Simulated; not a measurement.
# Sr6Li: what a guessed cell relaxes into, part 3 of 3

The task: take a trial cell of Sr6Li to zero force and stress.

DFT PBE, scalar-relativistic, plane waves, PAW. Earlier steps stand in the parts before.

### 5 Changed: dispersion d3bj, occupations.method tetrahedron_uncorrected, width left out

File input.yaml:

```yaml
crystal:
  lattice:
    - [10.0816278198, 0.0, 0.0]
    - [0.0, 10.0816278198, 0.0]
    - [0.0, 0.0, 10.0816278198]
  atoms:
    - { symbol: Li, position: [0.0, 0.0, 0.0] }
    - { symbol: Sr, position: [0.79226421, 0.5, 0.5] }
    - { symbol: Sr, position: [0.20773579, 0.5, 0.5] }
    - { symbol: Sr, position: [0.5, 0.5, 0.79226421] }
    - { symbol: Sr, position: [0.5, 0.5, 0.20773579] }
    - { symbol: Sr, position: [0.5, 0.20773579, 0.5] }
    - { symbol: Sr, position: [0.5, 0.79226421, 0.5] }
basis:
  ecutwfc: 420
kpoints:
  mp_grid: { grid: [4, 4, 4] }
hamiltonian:
  xc: pbe
  dispersion: d3bj
scf:
  occupations: { method: tetrahedron_uncorrected }
output:
  forces: true
  eigenvalues: true
  stress: true
```

Run with:

```sh
$ dft run input.yaml --threads 1 --pin off --max-ram 2048MiB --backend cpu --events-out ev --progress --plain --runs-dir out
```

The program printed, shortened:

```text
Warning: RAYON_NUM_THREADS=1 ignored (pool sized by the plan → 1); use --threads N
band count auto-derived: 40 (N_el = 63.0; filled up to band 32; 39 by the electrons, moments and atoms)
[...]
Pseudopotentials: kind: paw
Pseudopotential: Li, paw, valence charge 3, recommended cutoff 420 eV (normal), Li.paw
Pseudopotential: Sr, paw, valence charge 10, recommended cutoff 420 eV (normal), Sr.paw
Functional definition: PBE
[...]
Crystal: 7 atoms, lattice volume = 1024.689 Å³
[...]
  atom   4  Sr    -0.00000000     0.00000000     0.00087406
  atom   5  Sr    -0.00000000     0.00000000    -0.00087406
  atom   6  Sr     0.00000000    -0.00087406     0.00000000
  atom   7  Sr    -0.00000000     0.00087406     0.00000000
[...]
--- Stress (GPa, compression-positive) ---
       -0.075167       0.000000       0.000000
        0.000000      -0.075167       0.000000
        0.000000       0.000000      -0.075167
  P = ⅓ Tr σ = -0.0752 GPa (-0.752 kbar)
--- Band table (eV; the first three rows and the last of 10) ---
[...]
```

Wall time 29 s (1 thread of Arm Neoverse V2, shared host); peak memory 0.93 GiB.

| run | ending | energy change | pressure (GPa) | gap (eV) | force (eV/Å) | cycles | time |
| --- | --- | --- | --- | --- | --- | --- | --- |
| step 4 | converged | 0 | 0.0 | 0.00 | 0.00 | - | 3 min |
| variant | converged | -65.8 meV/atom (σ→0) (offset of the dispersion model) | -0.1 | 0.00 | 0.00 | 11 | 29 s |

Changing the dispersion term and smearing moves the energy by -65.8 meV/atom (σ→0 values).

### 6 What came out

What follows sums up all 3 parts. Changes of volume or cell count from the first structure of part 1.

```
                              quantity                                                                         value
symmetry at the end (tolerance 0.05 Å)                                                   space group Pm-3m (No. 221)
                     conventional cell  a = 10.082 Å, b = 10.082 Å, c = 10.082 Å, α = 90.00°, β = 90.00°, γ = 90.00°
                                volume                                                                146.38 Å³/atom
              energy over the elements                                                                 +0.98 eV/atom
                       gap on the mesh                                                                  none (metal)
```

What this shows: The space group Pm-3m (No. 221) is kept, and the volume per atom grows by 471.7 % from the first guess. With a positive formation energy it can't be a ground state. No finished test with a distortion of lower symmetry is shown, so the end may be a saddle point.
